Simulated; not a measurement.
# Hf3Al2N5: what a guessed cell relaxes into, part 3 of 4

Aim: relax a trial structure of Hf3Al2N5 and see where it ends.

DFT PBE, scalar-relativistic, plane waves, PAW. The steps go on from the part before.

### Step 4. Final relaxation

The end of the coarse run is made exact in the group found at a tolerance of 0.06 Å and reduced to its primitive cell.

input.yaml

```yaml
crystal:
  lattice:
    - [-1.5631782375, 1.5631782375, 11.0722643853]
    - [1.5631782375, -1.5631782375, 11.0722643853]
    - [1.5631782375, 1.5631782375, -11.0722643853]
  atoms:
    - { symbol: Hf, position: [0.5, 0.5, 0.0] }
    - { symbol: Hf, position: [0.7021013748, 0.7021013748, 0.0] }
    - { symbol: Hf, position: [0.2978986252, 0.2978986252, 0.0] }
    - { symbol: Al, position: [0.8994477726, 0.8994477726, 0.0] }
    - { symbol: Al, position: [0.1005522274, 0.1005522274, 0.0] }
    - { symbol: "N", position: [0.0, 0.0, 0.0] }
    - { symbol: "N", position: [0.5980779797, 0.5980779797, 0.0] }
    - { symbol: "N", position: [0.1878911753, 0.1878911753, 0.0] }
    - { symbol: "N", position: [0.8121088247, 0.8121088247, 0.0] }
    - { symbol: "N", position: [0.4019220203, 0.4019220203, 0.0] }
basis:
  ecutwfc: 420
kpoints:
  mp_grid: { grid: [16, 16, 16] }
hamiltonian:
  xc: pbe
scf:
  occupations: { method: gaussian, width: 0.1 }
output:
  forces: true
  stress: true
  eigenvalues: true
  write_density: true
  write_potential: true
  elf: true
  volumetric_format: npy
relax:
  adjacent_minimum: "off"
  f_tol: 0.01
  max_steps: 80
  cell: { stress_tol: 0.05 }
```

Command:

```sh
$ dft run input.yaml --threads 4 --pin off --max-ram 8192MiB --backend cpu --events-out ev --progress --plain --runs-dir out
```

What it wrote:

```text
Warning: RAYON_NUM_THREADS=4 ignored (pool sized by the plan → 4); use --threads N
basis.fft_grid_basis auto: the FFT boxes are laid along the combinations [[1, -1, 0], [0, 1, 0], [1, 0, 1]] of the cell's own vectors, 4.421, 11.291 and 3.126 Å long. The dense box has 30×80×24 points. Along the cell's own vectors, as sized, it would have 80×80×80, 8.89 times as many. Of the 16 symmetry operations that the crystal satisfies within crystal.symmetry.tolerance (time reversal apart; of a slab, those that keep its plane) the dense box along the cell's own vectors carries 16, and the one as laid loses 14 of those. basis.fft_grid_basis: typed keeps the cell's own vectors: state it where this run's energies or levels are differenced outside the engine with another run's, or held beside a run that keeps those vectors. Those combinations have planes normal to reciprocal vector 3, as the cell's own vectors have. Each planar average written beside output.write_density, output.write_potential has a row for each plane of the box: 24. The volumetric files lie along those combinations, not along the cell's own vectors: a cube or XSF file states them, and fields.json those of NumPy files.
Engine: dft, x86_64-unknown-linux-gnu
Pseudopotentials: kind: paw
Pseudopotential: Hf, paw, valence charge 26, recommended cutoff 420 eV (normal), Hf.paw
Pseudopotential: Al, paw, valence charge 3, recommended cutoff 420 eV (normal), Al.paw
Pseudopotential: N, paw, valence charge 5, recommended cutoff 420 eV (normal), N.paw
Functional definition: PBE
  parameter kappa = 0.804
  parameter beta = 0.06672455060314922
  exchange = pbe_x(kappa = kappa, mu = beta*pi^2/3)
  correlation = pbe_c(beta = beta)
Crystal: 10 atoms, lattice volume = 108.221 Å³
Basis set: ecut = 420 eV, 2113 PW (Γ), FFT grids on a1−a2, a2, a1+a3, exchange–correlation on 60×160×48 points (8 copies of the dense FFT grid, shifted against one another)
Bands: 66, of which v1, the nominal top of the filled ones, is band 55 counted from 1 (54 counted from 0)
Symmetry: 16 space group operations
Space group: I4/mmm (ITA 139), of the structure as read, at distance tolerance 4.8e-5 Å
k-points: 349 of 4096
Non-local potential: Hf, projectors of the file, l = 0: 3, l = 1: 2, l = 2: 2, l = 3: 3
Non-local potential: Al, projectors of the file, l = 0: 2, l = 1: 2, l = 2: 1
Non-local potential: N, projectors of the file, l = 0: 2, l = 1: 2, l = 2: 1
PAW form: soft (Blöchl's): semilocal exchange-correlation on the pseudo side does not see the compensation charge
PAW one-centre angular grid: Hf, 590 points (default); XC on 64 Gauss nodes
PAW one-centre angular grid: Al, 110 points (default); XC on 64 Gauss nodes
PAW one-centre angular grid: N, 110 points (default); XC on 64 Gauss nodes
Initial density: superposition of atomic densities (neutral atoms: chi_scale 0, normalization atom), corrected by the library's trained network
Initial wavefunctions: pseudopotential atomic-orbital guess
Functional: x = pbe(κ = 0.804, μ = 0.2195149727645171), c = pbe(β = 0.06672455060314922)
SCF iter   1: F=—  HF=-50171.925239 eV  |F-HF|=—  |Δ(HF+E_count)|=         —  Δρ=7.97e-3  dr2=3.93e-1  ethr=1.77e-3  ⟨swp⟩=6.0  Hψ=77477  notcnv=0  defer=112
preconditioner: auto → Kerker (q_TF=auto, 2.732 Å⁻¹)  [metal: Δε(μ)=0.040 eV  Ē_g=16.916 eV  σ=0.100 eV  W_gap=0.22  n_scr=32 (ndim 8)  ℏωp=36.2 eV  f_vac=0.000  D(μ)=1.40/eV (n_scr^D=4)]
SCF iter   2: F=—  HF=-50171.897454 eV  |F-HF|=—  |Δ(HF+E_count)|=   2.78e-2  Δρ=4.63e-3  dr2=2.04e-1  ethr=3.60e-4  ⟨swp⟩=1.0  Hψ=26524  notcnv=0  defer=185
SCF iter   3: F=—  HF=-50171.873418 eV  |F-HF|=—  |Δ(HF+E_count)|=   2.40e-2  Δρ=2.57e-3  dr2=5.27e-2  ethr=1.87e-4  ⟨swp⟩=1.7  Hψ=22027  notcnv=0  defer=185
SCF iter   4: F=—  HF=-50171.865188 eV  |F-HF|=—  |Δ(HF+E_count)|=   8.23e-3  Δρ=1.22e-3  dr2=2.98e-3  ethr=4.83e-5  ⟨swp⟩=2.3  Hψ=29957  notcnv=0  defer=185
SCF iter   5: F=—  HF=-50171.864538 eV  |F-HF|=—  |Δ(HF+E_count)|=   6.50e-4  Δρ=7.08e-4  dr2=1.07e-3  ethr=2.73e-6  ⟨swp⟩=2.0  Hψ=41282  notcnv=0  defer=855
SCF iter   6: F=—  HF=-50171.864242 eV  |F-HF|=—  |Δ(HF+E_count)|=   2.95e-4  Δρ=2.20e-4  dr2=1.09e-4  ethr=9.83e-7  ⟨swp⟩=2.0  Hψ=40192  notcnv=0  defer=855
SCF iter   7: F=—  HF=-50171.864224 eV  |F-HF|=—  |Δ(HF+E_count)|=   1.89e-5  Δρ=9.44e-5  dr2=2.89e-5  ethr=1.00e-7  ⟨swp⟩=2.0  Hψ=32230  notcnv=0  defer=891
SCF iter   8: F=—  HF=-50171.864197 eV  |F-HF|=—  |Δ(HF+E_count)|=   2.70e-5  Δρ=3.22e-5  dr2=6.90e-6  ethr=2.65e-8  ⟨swp⟩=2.0  Hψ=38744  notcnv=0  defer=1432
SCF iter   9: F=—  HF=-50171.864196 eV  |F-HF|=—  |Δ(HF+E_count)|=   8.13e-7  Δρ=2.12e-5  dr2=5.70e-7  ethr=6.33e-9  ⟨swp⟩=2.0  Hψ=40015  notcnv=0  defer=1430
SCF iter  10: F=—  HF=-50171.864195 eV  |F-HF|=—  |Δ(HF+E_count)|=   3.22e-7  Δρ=8.74e-6  dr2=2.64e-7  ethr=5.23e-10  ⟨swp⟩=3.0  Hψ=42833  notcnv=0  defer=1430
SCF iter  11: F=-50171.864195 eV  HF=-50171.864195 eV  |F-HF|=6.02e-8  |Δ(HF+E_count)|=   1.14e-7  Δρ=4.26e-6  dr2=6.48e-8  ethr=9.17e-11  ⟨swp⟩=12.8  Hψ=175083  notcnv=0
SCF 1 converged in 11 iterations: F = -50171.864195 eV  dr2 = 6.48e-8
relax step   1: F+E_penalty+E_count = -50171.86419525 eV  Δ(F+E_penalty+E_count) = +0.000e0 eV  max|allowed force component| = 3.803e-2 eV/Å  Δτ_max = 0.0000 Å  P = -0.443 GPa  Ω = 108.221 Å³  (11 SCF iters, dr2 threshold 1.00e-7 eV, accepted)
Crystal: 10 atoms, lattice volume = 108.011 Å³
Basis set: ecut = 420 eV, 2097 PW (Γ), FFT grids on a1−a2, a2, a1+a3, exchange–correlation on 60×160×48 points (8 copies of the dense FFT grid, shifted against one another)
Initial density: handed on by an earlier stage of this run
Initial wavefunctions: those handed on with the density
iter 1 solved again at ethr=1.78e-6 eV; its pass at ethr=3.10e-3 eV (dr2=1.94e-3 eV) is discarded
SCF iter   1: F=—  HF=-50171.865388 eV  |F-HF|=—  |Δ(HF+E_count)|=         —  Δρ=4.37e-4  dr2=1.91e-3  ethr=1.78e-6  ⟨swp⟩=1.0  Hψ=76826  notcnv=0
preconditioner: auto → Kerker (q_TF=auto, 2.732 Å⁻¹)  [metal: Δε(μ)=0.007 eV  Ē_g=16.895 eV  σ=0.100 eV  W_gap=0.04  n_scr=32 (ndim 8)  ℏωp=36.3 eV  f_vac=0.000  D(μ)=1.31/eV (n_scr^D=4)]
SCF iter   2: F=—  HF=-50171.865295 eV  |F-HF|=—  |Δ(HF+E_count)|=   9.34e-5  Δρ=2.36e-4  dr2=9.86e-4  ethr=1.75e-6  ⟨swp⟩=1.0  Hψ=23034  notcnv=0
SCF iter   3: F=—  HF=-50171.865225 eV  |F-HF|=—  |Δ(HF+E_count)|=   7.01e-5  Δρ=1.49e-4  dr2=1.47e-4  ethr=9.05e-7  ⟨swp⟩=2.0  Hψ=30831  notcnv=0
SCF iter   4: F=—  HF=-50171.865167 eV  |F-HF|=—  |Δ(HF+E_count)|=   5.80e-5  Δρ=7.22e-5  dr2=2.65e-5  ethr=1.35e-7  ⟨swp⟩=2.0  Hψ=34295  notcnv=0
SCF iter   5: F=—  HF=-50171.865163 eV  |F-HF|=—  |Δ(HF+E_count)|=   4.36e-6  Δρ=4.55e-5  dr2=3.92e-6  ethr=2.43e-8  ⟨swp⟩=2.0  Hψ=33200  notcnv=0
SCF iter   6: F=-50171.865161 eV  HF=-50171.865162 eV  |F-HF|=2.60e-7  |Δ(HF+E_count)|=   1.06e-6  Δρ=1.39e-5  dr2=3.61e-7  ethr=7.39e-10  ⟨swp⟩=8.1  Hψ=173196  notcnv=0
SCF 2 converged in 6 iterations: F = -50171.865161 eV  dr2 = 3.61e-7
relax step   2: F+E_penalty+E_count = -50171.86516128 eV  Δ(F+E_penalty+E_count) = -9.660e-4 eV  max|allowed force component| = 3.020e-2 eV/Å  Δτ_max = 0.0011 Å  P = +0.034 GPa  Ω = 108.011 Å³  energy of the carried Pulay correction = +6.621e-4 eV  (6 SCF iters, dr2 threshold 8.05e-7 eV, accepted)
Crystal: 10 atoms, lattice volume = 108.024 Å³
iter 1 solved again at ethr=3.81e-8 eV; its pass at ethr=3.10e-3 eV (dr2=4.16e-5 eV) is discarded
SCF iter   1: F=—  HF=-50171.865217 eV  |F-HF|=—  |Δ(HF+E_count)|=         —  Δρ=1.31e-4  dr2=3.85e-5  ethr=3.81e-8  ⟨swp⟩=1.7  Hψ=77982  notcnv=0
preconditioner: auto → Kerker (q_TF=auto, 2.732 Å⁻¹)  [metal: Δε(μ)=0.006 eV  Ē_g=16.893 eV  σ=0.100 eV  W_gap=0.04  n_scr=32 (ndim 8)  ℏωp=36.3 eV  f_vac=0.000  D(μ)=1.38/eV (n_scr^D=4)]
SCF iter   2: F=—  HF=-50171.865188 eV  |F-HF|=—  |Δ(HF+E_count)|=   2.85e-5  Δρ=7.68e-5  dr2=1.61e-5  ethr=3.54e-8  ⟨swp⟩=2.0  Hψ=24921  notcnv=0
SCF iter   3: F=—  HF=-50171.865185 eV  |F-HF|=—  |Δ(HF+E_count)|=   3.83e-6  Δρ=2.53e-5  dr2=1.68e-6  ethr=1.48e-8  ⟨swp⟩=2.0  Hψ=36844  notcnv=0
SCF iter   4: F=—  HF=-50171.865184 eV  |F-HF|=—  |Δ(HF+E_count)|=   7.27e-7  Δρ=1.29e-5  dr2=3.71e-7  ethr=1.54e-9  ⟨swp⟩=2.0  Hψ=39776  notcnv=0
SCF iter   5: F=—  HF=-50171.865184 eV  |F-HF|=—  |Δ(HF+E_count)|=   7.46e-8  Δρ=6.01e-6  dr2=6.07e-8  ethr=3.41e-10  ⟨swp⟩=3.0  Hψ=37988  notcnv=0
SCF iter   6: F=-50171.865184 eV  HF=-50171.865184 eV  |F-HF|=6.64e-9  |Δ(HF+E_count)|=   1.04e-8  Δρ=1.94e-6  dr2=8.89e-9  ethr=5.23e-11  ⟨swp⟩=7.1  Hψ=134175  notcnv=0
SCF 3 converged in 6 iterations: F = -50171.865184 eV  dr2 = 8.89e-9
relax step   3: F+E_penalty+E_count = -50171.86518373 eV  Δ(F+E_penalty+E_count) = -2.246e-5 eV  max|allowed force component| = 1.913e-2 eV/Å  Δτ_max = 0.0009 Å  P = +0.020 GPa  Ω = 108.024 Å³  energy of the carried Pulay correction = +6.214e-4 eV  (6 SCF iters, dr2 threshold 5.70e-8 eV, accepted)
[... 11 lines left out ...]
relax step   4: F+E_penalty+E_count = -50171.86517153 eV  Δ(F+E_penalty+E_count) = +1.221e-5 eV  max|allowed force component| = 3.012e-3 eV/Å  Δτ_max = 0.0012 Å  P = -0.005 GPa  Ω = 108.038 Å³  energy of the carried Pulay correction = +5.779e-4 eV  (7 SCF iters, dr2 threshold 2.29e-8 eV, accepted)
Initial wavefunctions: pseudopotential atomic-orbital guess (no wavefunctions were taken with the density)
iter 1 solved again at ethr=3.73e-8 eV; its pass at ethr=3.10e-3 eV (dr2=4.07e-5 eV) is discarded
SCF iter   1: F=—  HF=-50171.864624 eV  |F-HF|=—  |Δ(HF+E_count)|=         —  Δρ=1.21e-5  dr2=4.96e-8  ethr=3.73e-8  ⟨swp⟩=3.2  Hψ=140357  notcnv=0
preconditioner: auto → Kerker (q_TF=auto, 2.732 Å⁻¹)  [metal: Δε(μ)=0.006 eV  Ē_g=16.892 eV  σ=0.100 eV  W_gap=0.04  n_scr=32 (ndim 8)  ℏωp=36.3 eV  f_vac=0.000  D(μ)=1.36/eV (n_scr^D=4)]
SCF iter   2: F=—  HF=-50171.864601 eV  |F-HF|=—  |Δ(HF+E_count)|=   2.32e-5  Δρ=6.00e-6  dr2=1.91e-8  ethr=4.55e-11  ⟨swp⟩=3.0  Hψ=57322  notcnv=0
SCF iter   3: F=—  HF=-50171.864601 eV  |F-HF|=—  |Δ(HF+E_count)|=   6.50e-9  Δρ=3.63e-6  dr2=9.81e-9  ethr=1.75e-11  ⟨swp⟩=2.0  Hψ=35727  notcnv=0
SCF iter   4: F=—  HF=-50171.864601 eV  |F-HF|=—  |Δ(HF+E_count)|=   4.13e-9  Δρ=6.91e-7  dr2=1.51e-9  ethr=9.00e-12  ⟨swp⟩=2.1  Hψ=33975  notcnv=0
SCF iter   5: F=—  HF=-50171.864601 eV  |F-HF|=—  |Δ(HF+E_count)|=  5.82e-10  Δρ=3.39e-7  dr2=9.07e-10  ethr=1.38e-12  ⟨swp⟩=2.0  Hψ=40956  notcnv=0
SCF iter   6: F=—  HF=-50171.864601 eV  |F-HF|=—  |Δ(HF+E_count)|=  1.16e-10  Δρ=1.85e-7  dr2=2.47e-10  ethr=1.00e-12  ⟨swp⟩=1.0  Hψ=23034  notcnv=0
SCF iter   7: F=-50171.864601 eV  HF=-50171.864601 eV  |F-HF|=2.18e-11  |Δ(HF+E_count)|=  6.55e-11  Δρ=5.66e-8  dr2=9.89e-12  ethr=1.00e-12  ⟨swp⟩=6.5  Hψ=108359  notcnv=0
SCF 5 converged in 7 iterations: F = -50171.864601 eV  dr2 = 9.89e-12
relax step   5: F+E_penalty+E_count = -50171.86460115 eV  Δ(F+E_penalty+E_count) = +5.704e-4 eV  max|allowed force component| = 2.978e-3 eV/Å  Δτ_max = 0.0000 Å  P = -0.012 GPa  Ω = 108.038 Å³  stress off target by 4.95e-2 GPa  SCF on the basis re-selected at this cell (its energy is not comparable with the rows above)  (7 SCF iters)
basis re-selected at this cell: Δ(F+E_penalty+E_count) = +5.704e-4 eV, ΔP = -0.008 GPa vs the last step (what re-selecting the basis moved, of the pressure what is left beyond the Pulay correction that the steps carried, after the strain that the cell walked since its last selection, with what the two solves' SCF thresholds leave and, on support functions, any second-order correction that the steps lacked; it is no measure of the basis error at this ecutwfc). This SCF's stress stands 4.95e-2 GPa from its target on what of the cell is left free (relax.cell.stress_tol is 5.00e-2 GPa) and its largest allowed force component is 2.98e-3 eV/Å (relax.f_tol is 1.00e-2 eV/Å): within both
SCF converged after 7 iterations
Free energy (F): -50171.864601 eV
Harris-Foulkes:  -50171.864601 eV  (|F-HF|=2.18e-11)
Internal energy: -50171.857793 eV  (E = F + TS)
E sigma→0 (E₀):  -50171.861197 eV
Entropy (-TS):   -0.006809 eV (-0.681 meV/atom)
Fermi energy:    19.491231 eV
--- Per-component energies (eV) ---
  E_band       = 324.850329
  E_kinetic    = 1987.270184
  E_local      = -20260.781792  (includes V_loc(G=0)·N_el)
  E_nonlocal   = -3487.098346
  E_hartree    = 9585.412846
  E_xc         = -1288.632889
  E_vxc        = -1250.756198  (∫ρ·V_xc dr)
  E_paw        = -22353.850359  (= ΣΔE_a)
  E_vpaw       = 4165.390621  (= ΣTr[D̂ρ^β])
  E_aug_tail   = 0.000477  (compensation charges beyond the density's cutoff)
  E_ewald      = -14354.177914
  E_smearing   = -0.006809  (= −TS)
  E_closure    = 0.000000  (closes the sum)
  Σ components = -50171.864601   (vs F -50171.864601, Δ=0.00e0)
--- Forces (eV/Å), atoms counted from 1 ---
  atom   1  Hf     0.00000000     0.00000000    -0.00000000
  atom   2  Hf     0.00000000    -0.00000000     0.00061754
  atom   3  Hf     0.00000000     0.00000000    -0.00061754
  atom   4  Al    -0.00000000     0.00000000    -0.00188622
  atom   5  Al    -0.00000000     0.00000000     0.00188622
  atom   6  N     -0.00000000     0.00000000     0.00000000
  atom   7  N      0.00000000    -0.00000000    -0.00297771
  atom   8  N     -0.00000000    -0.00000000     0.00104377
  atom   9  N     -0.00000000    -0.00000000    -0.00104377
  atom  10  N     -0.00000000    -0.00000000     0.00297771
  max |Σ_I F_I| component: 7.89e-18 eV/Å
--- Stress (GPa, compression-positive) ---
        0.006217       0.000000      -0.000000
        0.000000       0.006217      -0.000000
        0.000000       0.000000      -0.049501
  P = ⅓ Tr σ = -0.0124 GPa (-0.124 kbar)
--- Band table (eV; the first three rows and the last of 349) ---
  k-point 0: bands = ["-43.5249", "-42.8912", "-42.8230", "-12.4776", "-12.0832", "-12.0832", "-12.0005", "-11.5302", "-11.5302", "-11.5047", "-11.3024", "-11.3024", "1.4023", "2.2898", "2.3292", "3.5140", "3.5575", "6.5824", "6.5870", "6.5870", "6.6036", "6.6335", "6.6550", "6.6550", "7.1887", "7.1920", "7.1920", "7.2111", "7.2321", "7.2321", "7.2454", "7.2457", "7.2564", "7.2564", "7.2677", "7.2928", "7.2928", "7.2973", "11.9341", "12.3203", "13.1175", "13.6866", "14.7922", "14.7922", "14.8568", "14.8568", "16.0652", "16.0652", "16.3126", "16.5630", "16.5630", "16.5862", "16.7385", "16.7890", "16.7890", "18.2709", "19.5038", "20.4474", "20.4474", "21.4957", "22.1427", "22.3160", "22.3160", "22.3613", "22.4199", "23.1039"]
  k-point 1: bands = ["-43.5228", "-42.8878", "-42.8222", "-12.4723", "-12.1104", "-12.1024", "-11.9935", "-11.6119", "-11.5521", "-11.4408", "-11.3339", "-11.3189", "1.5101", "2.3744", "2.4447", "3.5739", "3.6134", "6.5853", "6.5890", "6.5944", "6.6051", "6.6326", "6.6526", "6.6542", "7.1873", "7.1948", "7.1963", "7.2125", "7.2354", "7.2386", "7.2441", "7.2478", "7.2552", "7.2567", "7.2684", "7.2910", "7.2912", "7.2960", "11.9313", "12.2826", "12.8164", "13.5038", "14.5469", "14.5489", "14.8446", "15.0407", "15.5748", "15.6278", "15.8534", "16.0022", "16.1175", "16.5444", "16.7475", "17.2511", "17.3729", "18.7525", "19.8819", "20.2934", "20.5623", "21.4605", "22.1573", "22.1959", "22.6768", "22.7410", "22.8157", "23.3147"]
  k-point 2: bands = ["-43.5168", "-42.8782", "-42.8199", "-12.4573", "-12.1836", "-12.1569", "-11.9762", "-11.7067", "-11.6140", "-11.4161", "-11.3942", "-11.3658", "1.8066", "2.6101", "2.7471", "3.7285", "3.7552", "6.5933", "6.5938", "6.6096", "6.6174", "6.6298", "6.6462", "6.6522", "7.1884", "7.2025", "7.2103", "7.2171", "7.2395", "7.2422", "7.2438", "7.2520", "7.2543", "7.2686", "7.2705", "7.2859", "7.2871", "7.2920", "11.8099", "12.1374", "12.4438", "13.2296", "13.9498", "14.0042", "14.1742", "14.7003", "14.8779", "15.1398", "15.1658", "15.4439", "15.6753", "16.2435", "16.5087", "18.1016", "18.5559", "19.8180", "20.0423", "20.5682", "20.9961", "21.7779", "21.7919", "22.2636", "23.0632", "23.2825", "23.3471", "24.1512"]
  k-point 348: bands = ["-43.5249", "-42.8912", "-42.8230", "-12.4779", "-12.0832", "-12.0832", "-11.9999", "-11.5302", "-11.5302", "-11.5051", "-11.3024", "-11.3024", "1.5276", "1.8744", "2.6384", "3.5227", "3.5368", "6.5835", "6.5870", "6.5870", "6.6036", "6.6335", "6.6550", "6.6550", "7.1886", "7.1920", "7.1920", "7.2111", "7.2321", "7.2321", "7.2454", "7.2484", "7.2564", "7.2564", "7.2677", "7.2928", "7.2928", "7.2973", "11.8761", "12.2337", "12.7393", "14.7379", "14.7379", "14.9156", "14.9156", "15.0051", "15.6580", "16.1484", "16.1484", "16.2986", "16.4381", "16.4381", "16.6070", "16.7969", "16.7969", "18.2581", "19.8416", "20.6579", "20.6579", "20.9943", "21.9958", "21.9958", "22.3671", "22.4136", "23.0340", "23.4495"]
--- Relaxed structure (4 steps of the walk, 4 accepted, 1 SCFs on fresh bases) ---
  F+E_penalty+E_count = -50171.86460115 eV   max|allowed force component| = 2.978e-3 eV/Å   (the final SCF, on the basis selected at the relaxed cell)
  cell:  # Å, volume = 108.0379 Å³
    - [-1.562426130477519, 1.562426130477519, 11.064125324976374]
    - [1.562426130477519, -1.562426130477519, 11.064125324976374]
    - [1.562426130477519, 1.562426130477519, -11.064125324976374]
  atoms:
    - { symbol: Hf, position: [0.5, 0.5, 1.6233485954907313e-35] }
    - { symbol: Hf, position: [0.7021148244636507, 0.7021148244636507, -2.4446586048828807e-35] }
    - { symbol: Hf, position: [0.29788517553634947, 0.29788517553634947, -4.198816246666236e-35] }
    - { symbol: Al, position: [0.8994267881907947, 0.8994267881907947, -1.386238351965565e-35] }
    - { symbol: Al, position: [0.1005732118092053, 0.1005732118092053, 1.0715110604785966e-35] }
    - { symbol: N, position: [-2.4633137317240463e-21, -2.463313731724004e-21, 2.797402676263212e-35] }
    - { symbol: N, position: [0.5980392031885745, 0.5980392031885745, 1.4323044044182248e-35] }
    - { symbol: N, position: [0.18778179184299176, 0.18778179184299176, -5.972665086614654e-35] }
    - { symbol: N, position: [0.8122182081570083, 0.8122182081570083, -6.422029030542266e-35] }
    - { symbol: N, position: [0.4019607968114255, 0.4019607968114255, 1.41734208412588e-35] }
```

It took 8.1 min on 4 threads of Intel Xeon at 2.50GHz (Skylake/Cascade Lake), shared host; peak memory 1.9 GiB.

Relaxation path:

```
step  E - E(step 1) (eV/cell)  largest force component (eV/Å)  pressure (GPa)  volume (Å³)
   1                   0.0000                          0.0380           -0.44       108.22
   2                  -0.0010                          0.0302            0.03       108.01
   3                  -0.0010                          0.0191            0.02       108.02
   4                  -0.0010                          0.0030            0.00       108.04
   5                  -0.0004                          0.0030           -0.01       108.04
```

Step 1 is the start. Step 5 repeats the geometry before it on a plane-wave basis chosen anew for that cell, so its energy need not be comparable with the rows above.

Lengths and angles in the start's conventional setting:

|  | before | after | change |
| --- | --- | --- | --- |
| a (Å) | 3.126 | 3.125 | 0.0 % |
| b (Å) | 3.126 | 3.125 | 0.0 % |
| c (Å) | 22.145 | 22.128 | -0.1 % |
| volume (Å³/atom) | 10.82 | 10.80 | -0.2 % |
| shortest distance (Å) | 1.934 | 1.930 | -0.2 % |
| space group (0.01 Å) | I4/mmm | I4/mmm | same |

Forces and stress were held to the start's 16 operations: a distortion of lower symmetry was not tested.

Axes a, b and c in the maps are those of this run's conventional cell (a, b, c = 3.125, 3.125, 22.128 Å).

Density in a lattice plane of the grid's cell (edges 3.12 and 22.13 Å, at 0.000 of the third edge), which holds Hf and Al and N.

Ten even steps from ' ' (0.05 e/Å³) to '@' (35.34 e/Å³):
```
            
            
            
            
            
@@--      --
            
..          
            
@@--      --
            
..          
            
@@--      --
            
            
            
            
            
            
```
Columns run along the first of these edges and rows up along the second, over one cell in 6 and 20 even steps from the bottom left corner. Atoms in the plane (fractional): Hf at (0.00, 0.50), Hf at (0.00, 0.70), Hf at (0.00, 0.30), Al at (0.00, 0.90), Al at (0.00, 0.10), N at (0.00, 0.00), N at (0.00, 0.60), N at (0.00, 0.19), N at (0.00, 0.81), N at (0.00, 0.40).

ELF in the same plane.

Values, 12 rows by 6 columns:
```
0.02 0.06 0.19 0.15 0.19 0.06
0.72 0.80 0.46 0.12 0.46 0.80
0.16 0.14 0.32 0.59 0.32 0.14
0.55 0.32 0.08 0.13 0.08 0.32
0.49 0.79 0.53 0.15 0.53 0.79
0.75 0.83 0.25 0.22 0.25 0.83
0.49 0.79 0.53 0.15 0.53 0.79
0.55 0.32 0.08 0.13 0.08 0.32
0.16 0.14 0.32 0.59 0.32 0.14
0.72 0.80 0.46 0.12 0.46 0.80
0.02 0.06 0.19 0.15 0.19 0.06
0.01 0.76 0.57 0.22 0.57 0.76
```
Columns run along the first of these edges and rows up along the second, over one cell in 6 and 12 even steps from the bottom left corner. Atoms in the plane (fractional): Hf at (0.00, 0.50), Hf at (0.00, 0.70), Hf at (0.00, 0.30), Al at (0.00, 0.90), Al at (0.00, 0.10), N at (0.00, 0.00), N at (0.00, 0.60), N at (0.00, 0.19), N at (0.00, 0.81), N at (0.00, 0.40).

Both are smooth fields of the valence electrons: close to the nuclei they are not physical.

Maxima of ELF outside the ion cores: 0.85 on the N–Hf line, 0.7 Å from N; 0.84 in the shell around N, 0.6 Å from N; 0.59 between the atoms, 1.8 Å from Hf.

[end of part 3 of 4]
